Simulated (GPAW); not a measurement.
# Cr3GaN (Pm-3m) in GPAW: notebook, part 2 of 3

GPAW 26.7.0. The steps go on from the part before.

## Step 3: Relaxation of cell and atoms, PBEsol+D3, collinear spin, ferromagnetic start

Contents of run.py:

```python
from ase import Atoms
from ase.calculators.mixing import SumCalculator
from ase.filters import FrechetCellFilter
from ase.io import write
from ase.optimize import BFGS
from dftd3.ase import DFTD3
from gpaw import GPAW, PW, setup_paths

setup_paths.insert(0, '.')

atoms = Atoms(['Ga', 'Cr', 'Cr', 'Cr', 'N'],
              cell=[[3.829202, 0.0, 0.0],
                    [0.0, 3.829202, 0.0],
                    [0.0, 0.0, 3.829202]],
              scaled_positions=[[0.0, 0.0, 0.0],
                                [0.5, 0.5, 0.0],
                                [0.0, 0.5, 0.5],
                                [0.5, 0.0, 0.5],
                                [0.5, 0.5, 0.5]],
              pbc=True)
atoms.set_initial_magnetic_moments([0.0, 3.0, 3.0, 3.0, 0.0])

calc = GPAW(mode=PW(800),
            xc='PBEsol',
            kpts={'size': (6, 6, 6), 'gamma': True},
            occupations={'name': 'fermi-dirac', 'width': 0.05},
            nbands=30,
            convergence={'density': 1e-05, 'forces': 0.0001},
            maxiter=150,
            txt='gpaw.txt')
atoms.calc = SumCalculator([calc, DFTD3(method='pbesol', damping='d3zero')])
opt = BFGS(FrechetCellFilter(atoms), trajectory='relax.traj', logfile='-')
done = opt.run(fmax=0.02, steps=60)
calc.write('gs.gpw')
write('result.traj', atoms)
print('Converged:', done)
print('Cell:', atoms.cell.cellpar().round(4))
print('Volume:', round(atoms.get_volume(), 4))
print(atoms.get_scaled_positions().round(5))
```

Potentials or basis: PAW data sets generated in the run's folder for this functional, pw.

The run is started by

```bash
> gpaw-setup -f PBEsol Cr Ga N
> OMP_NUM_THREADS=1 python run.py
```

gpaw.txt:

```text
__  _  _
 | _ |_)|_||  |
 |__||  | ||/\| - 26.7.0

Input parameters:
  mode=PW(ecut=800.0),
  convergence={'density': 1e-05, 'forces': 0.0001},
  kpts=MonkhorstPack(size=(6, 6, 6), gamma=True),
  maxiter=150,
  nbands=30,
  occupations=Occupations(name='fermi-dirac', width=0.05),
  xc=XC(name='PBEsol')

Diagonalizing LCAO Hamiltonian
Converting LCAO to pw mode
   .--------.
  /|        |
 * |        |
 | |        |
 |Cr  N     |
 | .-Cr-----.
 |/   Cr   /
 Ga-------*

Atoms  # Å, Bohr magnetons
|   | symbol |        x |        y |        z |    initial magnetic moments |
|---|--------|----------|----------|----------|-----------------------------|
| 0 |     Ga | 0.000000 | 0.000000 | 0.000000 | ( 0.0000,  0.0000,  0.0000) |
| 1 |     Cr | 1.914601 | 1.914601 | 0.000000 | ( 0.0000,  0.0000,  3.0000) |
| 2 |     Cr | 0.000000 | 1.914601 | 1.914601 | ( 0.0000,  0.0000,  3.0000) |
[... 995 lines left out ...]
| 4 |      N |  1.886386 | 1.886386 |  1.886386 | ( 0.0000,  0.0000,  0.0000) |

Unit cell  # Å
| periodic |         x |         y |        z |  lengths |    angles |
|----------|-----------|-----------|----------|----------|-----------|
|      yes |  3.772772 | -0.000000 | 0.000000 | 3.772772 | 90.000000 |
|      yes | -0.000000 |  3.772772 | 0.000000 | 3.772772 | 90.000000 |
|      yes | -0.000000 |  0.000000 | 3.772772 | 3.772772 | 90.000000 |

Number of symmetries: 48
Symmetry operations  # r_c * U_cc + t_c -> r_c
|    | kind |            matrix            |
|----|------|------------------------------|
|  0 |  E   |  1, 0, 0,  0, 1, 0,  0, 0, 1 |
|  1 |  σ   |  1, 0, 0,  0, 1, 0,  0, 0,-1 |
|  2 |  σ   |  1, 0, 0,  0, 0, 1,  0, 1, 0 |
|  3 |  C4  |  1, 0, 0,  0, 0, 1,  0,-1, 0 |
|  4 |  C4  |  1, 0, 0,  0, 0,-1,  0, 1, 0 |
|  5 |  σ   |  1, 0, 0,  0, 0,-1,  0,-1, 0 |
|  6 |  σ   |  1, 0, 0,  0,-1, 0,  0, 0, 1 |
|  7 |  C2  |  1, 0, 0,  0,-1, 0,  0, 0,-1 |
|  8 |  σ   |  0, 1, 0,  1, 0, 0,  0, 0, 1 |
[... 263 lines left out ...]
No gap
No difference between direct/indirect transitions

Stress tensor  # eV/Ang^3
|         x |         y |         z |
|-----------|-----------|-----------|
| -0.029950 |  0.000000 |  0.000000 |
|  0.000000 | -0.029950 |  0.000000 |
|  0.000000 |  0.000000 | -0.029950 |

Forces  # eV/Ang
|       x |        y |        z |
|---------|----------|----------|
| 0.00000 | -0.00000 |  0.00000 |  # Ga   0
| 0.00000 |  0.00000 | -0.00000 |  # Cr   1
| 0.00000 |  0.00000 |  0.00000 |  # Cr   2
| 0.00000 |  0.00000 |  0.00000 |  # Cr   3
| 0.00000 | -0.00000 | -0.00000 |  # N    4

# Writing to gs.gpw (mode='')
```

stdout:

```text
Step          Energy          fmax
BFGS:    0      -45.156025        0.757119
BFGS:    1      -45.177671        0.652210
BFGS:    2      -45.232260        0.039338
BFGS:    3      -45.232797        0.002106
Converged: True
Cell: [ 3.7728  3.7728  3.7728 90.     90.     90.    ]
Volume: 53.7009
[[0.  0.  0. ]
 [0.5 0.5 0. ]
 [0.  0.5 0.5]
 [0.5 0.  0.5]
 [0.5 0.5 0.5]]
```

It took 5.6 min on 1 thread of Arm Neoverse V2, shared host; peak memory 0.34 GiB.

Results:

```yaml
Free_energy: -45.2594 eV
Relaxed_volume: 10.74 Å³/atom
Relaxed_cell: a = 3.773 Å, b = 3.773 Å, c = 3.773 Å, α = 90.00°, β = 90.00°, γ = 90.00°
Space_group_after_relaxing_to_0.05_Å: Pm-3m (No. 221)
Energy_gained_by_relaxing: 15.4 meV/atom
Ionic_steps: 4
Pressure_after_relaxing: 0.0 GPa
Band_gap_on_the_k_mesh: none (metal or under the smearing width)
Net_moment: 0.00 μB per cell
Dispersion_energy_per_atom: -0.276 eV
```

Step by step:
| step | energy change (eV) | largest force (eV/Å) | pressure (GPa) | volume (Å³) |
| --- | --- | --- | --- | --- |
| 1 | 0.0000 | 0.0000 | -10.80 | 56.15 |
| 2 | -0.0216 | 0.0000 | -9.37 | 55.78 |
| 3 | -0.0762 | 0.0000 | 0.59 | 53.58 |
| 4 | -0.0768 | 0.0000 | -0.03 | 53.70 |

Final structure:
```cif
data_structure
_symmetry_space_group_name_H-M 'P 1'
_symmetry_Int_Tables_number 1
_cell_length_a 3.7728
_cell_length_b 3.7728
_cell_length_c 3.7728
_cell_angle_alpha 90.000
_cell_angle_beta 90.000
_cell_angle_gamma 90.000
_cell_volume 53.70
loop_
_atom_site_label
_atom_site_type_symbol
_atom_site_fract_x
_atom_site_fract_y
_atom_site_fract_z
_atom_site_occupancy
Ga1 Ga 0.00000 0.00000 0.00000 1
Cr1 Cr 0.50000 0.50000 0.00000 1
Cr2 Cr 0.00000 0.50000 0.50000 1
Cr3 Cr 0.50000 0.00000 0.50000 1
N1 N 0.50000 0.50000 0.50000 1
```

Levels at points of the mesh, in eV from the Fermi level:
Spin up:
| k point | band 9 | band 10 | band 11 | band 12 | band 13 | band 14 | band 15 | band 16 | band 17 | band 18 |
| --- | --- | --- | --- | --- | --- | --- | --- | --- | --- | --- |
| (0.00, 0.00, 0.00) | -2.75 | -2.75 | 0.12 | 0.12 | 0.12 | 0.53 | 0.53 | 1.74 | 1.92 | 1.92 |
| (0.50, 0.00, 0.00) | -2.62 | -1.47 | -0.60 | -0.38 | 0.08 | 0.08 | 0.36 | 0.78 | 1.40 | 1.40 |
| (0.50, 0.50, 0.00) | -1.18 | -1.18 | -1.01 | -1.01 | 0.01 | 0.15 | 0.49 | 0.66 | 0.82 | 2.05 |
| (0.50, 0.50, 0.50) | -1.20 | -1.20 | -1.20 | -0.99 | -0.99 | -0.99 | 0.58 | 0.58 | 1.68 | 1.68 |
Spin down:
| k point | band 11 | band 12 | band 13 | band 14 | band 15 | band 16 |
| --- | --- | --- | --- | --- | --- | --- |
| (0.00, 0.00, 0.00) | 0.12 | 0.12 | 0.12 | 0.53 | 0.53 | 1.74 |
| (0.50, 0.00, 0.00) | -0.60 | -0.38 | 0.08 | 0.08 | 0.36 | 0.78 |
| (0.50, 0.50, 0.00) | -1.01 | -1.01 | 0.01 | 0.15 | 0.49 | 0.65 |
| (0.50, 0.50, 0.50) | -1.20 | -0.99 | -0.99 | -0.99 | 0.58 | 0.58 |

Caveat: the data sets keep Ga 3d, Li 1s and Be 1s frozen, and some such compounds lay over 1.5 % in volume off other programs; each step starts from the last one's moments, so a moment once lost doesn't come back; the starting moments collapsed, and a magnetic state may lie lower; the real-space grid changes only in steps as the cell moves; pairwise dispersion overbinds metals, which lowers pressure and volume.

## Step 4: Relaxation of cell and atoms, PBEsol+D3(BJ), collinear spin, ferromagnetic start

run.py, as its differences from that of step 3:

```diff
@@ -30,3 +30,3 @@
             txt='gpaw.txt')
-atoms.calc = SumCalculator([calc, DFTD3(method='pbesol', damping='d3zero')])
+atoms.calc = SumCalculator([calc, DFTD3(method='pbesol', damping='d3bj')])
 opt = BFGS(FrechetCellFilter(atoms), trajectory='relax.traj', logfile='-')
```

Potentials or basis: PAW data sets generated in the run's folder for this functional, pw.

The run is started by

```bash
> gpaw-setup -f PBEsol Cr Ga N
> OMP_NUM_THREADS=1 python run.py
```

gpaw.txt:

```text
__  _  _
 | _ |_)|_||  |
 |__||  | ||/\| - 26.7.0

Input parameters:
  mode=PW(ecut=800.0),
  convergence={'density': 1e-05, 'forces': 0.0001},
  kpts=MonkhorstPack(size=(6, 6, 6), gamma=True),
  maxiter=150,
  nbands=30,
  occupations=Occupations(name='fermi-dirac', width=0.05),
  xc=XC(name='PBEsol')

Diagonalizing LCAO Hamiltonian
Converting LCAO to pw mode
   .--------.
  /|        |
 * |        |
 | |        |
 |Cr  N     |
 | .-Cr-----.
 |/   Cr   /
 Ga-------*

Atoms  # Å, Bohr magnetons
|   | symbol |        x |        y |        z |    initial magnetic moments |
|---|--------|----------|----------|----------|-----------------------------|
[... 990 lines left out ...]
| 2 |     Cr | -0.000000 |  1.884457 |  1.884457 | ( 0.0000,  0.0000, -0.0005) |
| 3 |     Cr |  1.884457 | -0.000000 |  1.884457 | ( 0.0000,  0.0000, -0.0005) |
| 4 |      N |  1.884457 |  1.884457 |  1.884457 | ( 0.0000,  0.0000,  0.0000) |

Unit cell  # Å
| periodic |         x |         y |         z |  lengths |    angles |
|----------|-----------|-----------|-----------|----------|-----------|
|      yes |  3.768914 |  0.000000 | -0.000000 | 3.768914 | 90.000000 |
|      yes |  0.000000 |  3.768914 | -0.000000 | 3.768914 | 90.000000 |
|      yes | -0.000000 | -0.000000 |  3.768914 | 3.768914 | 90.000000 |

Number of symmetries: 48
Symmetry operations  # r_c * U_cc + t_c -> r_c
|    | kind |            matrix            |
|----|------|------------------------------|
|  0 |  E   |  1, 0, 0,  0, 1, 0,  0, 0, 1 |
|  1 |  σ   |  1, 0, 0,  0, 1, 0,  0, 0,-1 |
|  2 |  σ   |  1, 0, 0,  0, 0, 1,  0, 1, 0 |
|  3 |  C4  |  1, 0, 0,  0, 0, 1,  0,-1, 0 |
|  4 |  C4  |  1, 0, 0,  0, 0,-1,  0, 1, 0 |
|  5 |  σ   |  1, 0, 0,  0, 0,-1,  0,-1, 0 |
|  6 |  σ   |  1, 0, 0,  0,-1, 0,  0, 0, 1 |
|  7 |  C2  |  1, 0, 0,  0,-1, 0,  0, 0,-1 |
|  8 |  σ   |  0, 1, 0,  1, 0, 0,  0, 0, 1 |
[... 263 lines left out ...]
No gap
No difference between direct/indirect transitions

Stress tensor  # eV/Ang^3
|         x |         y |         z |
|-----------|-----------|-----------|
| -0.035404 |  0.000000 |  0.000000 |
|  0.000000 | -0.035404 | -0.000000 |
|  0.000000 | -0.000000 | -0.035404 |

Forces  # eV/Ang
|        x |        y |        z |
|----------|----------|----------|
|  0.00000 | -0.00000 |  0.00000 |  # Ga   0
| -0.00000 |  0.00000 |  0.00000 |  # Cr   1
| -0.00000 | -0.00000 |  0.00000 |  # Cr   2
| -0.00000 | -0.00000 | -0.00000 |  # Cr   3
|  0.00000 |  0.00000 |  0.00000 |  # N    4

# Writing to gs.gpw (mode='')
```

Run time: 5.2 min. Hardware: 1 thread of Arm Neoverse V2, shared host; peak memory 0.31 GiB.

Results:

| Property | Result |
| --- | --- |
| Free energy | -45.7714 eV |
| Relaxed volume | 10.71 Å³/atom |
| Relaxed cell | a = 3.769 Å, b = 3.769 Å, c = 3.769 Å, α = 90.00°, β = 90.00°, γ = 90.00° |
| Space group after relaxing (to 0.05 Å) | Pm-3m (No. 221) |
| Energy gained by relaxing | 18.1 meV/atom |
| Ionic steps | 4 |
| Pressure after relaxing | 0.0 GPa |
| Band gap on the k mesh | none (metal or under the smearing width) |
| Net moment | 0.00 μB per cell |
| Dispersion energy per atom | -0.379 eV |

Step by step:
```
step  energy change (eV)  largest force (eV/Å)  pressure (GPa)  volume (Å³)
   1              0.0000                0.0000          -11.78        56.15
   2             -0.0259                0.0000          -10.19        55.75
   3             -0.0902                0.0000            0.71        53.39
   4             -0.0907                0.0000           -0.04        53.54
```

Final structure:
```
Ga Cr N
1.0
     3.76891    0.00000    0.00000
     0.00000    3.76891    0.00000
     0.00000    0.00000    3.76891
Ga Cr N
1 3 1
Direct
  0.00000 0.00000 0.00000
  0.50000 0.50000 0.00000
  0.00000 0.50000 0.50000
  0.50000 0.00000 0.50000
  0.50000 0.50000 0.50000
```

Levels at points of the mesh, in eV from the Fermi level:
Spin up:
```csv
k point,band 11,band 12,band 13,band 14,band 15,band 16
"(0.00, 0.00, 0.00)",0.12,0.12,0.12,0.53,0.53,1.75
"(0.50, 0.00, 0.00)",-0.60,-0.38,0.08,0.08,0.36,0.79
"(0.50, 0.50, 0.00)",-1.01,-1.01,0.01,0.15,0.49,0.66
"(0.50, 0.50, 0.50)",-1.20,-1.00,-1.00,-1.00,0.59,0.59
```
Spin down:
```csv
k point,band 9,band 10,band 11,band 12,band 13,band 14,band 15,band 16,band 17,band 18
"(0.00, 0.00, 0.00)",-2.76,-2.76,0.12,0.12,0.12,0.53,0.53,1.75,1.93,1.93
"(0.50, 0.00, 0.00)",-2.63,-1.47,-0.60,-0.38,0.08,0.08,0.36,0.79,1.40,1.40
"(0.50, 0.50, 0.00)",-1.19,-1.19,-1.01,-1.01,0.01,0.15,0.49,0.66,0.83,2.06
"(0.50, 0.50, 0.50)",-1.20,-1.20,-1.20,-1.00,-1.00,-1.00,0.59,0.59,1.69,1.69
```

Caveat: the data sets keep Ga 3d, Li 1s and Be 1s frozen, and some such compounds lay over 1.5 % in volume off other programs; each step starts from the last one's moments, so a moment once lost doesn't come back; the starting moments collapsed, and a magnetic state may lie lower; the real-space grid changes only in steps as the cell moves; pairwise dispersion overbinds metals, which lowers pressure and volume. 

[end of part 2 of 3]
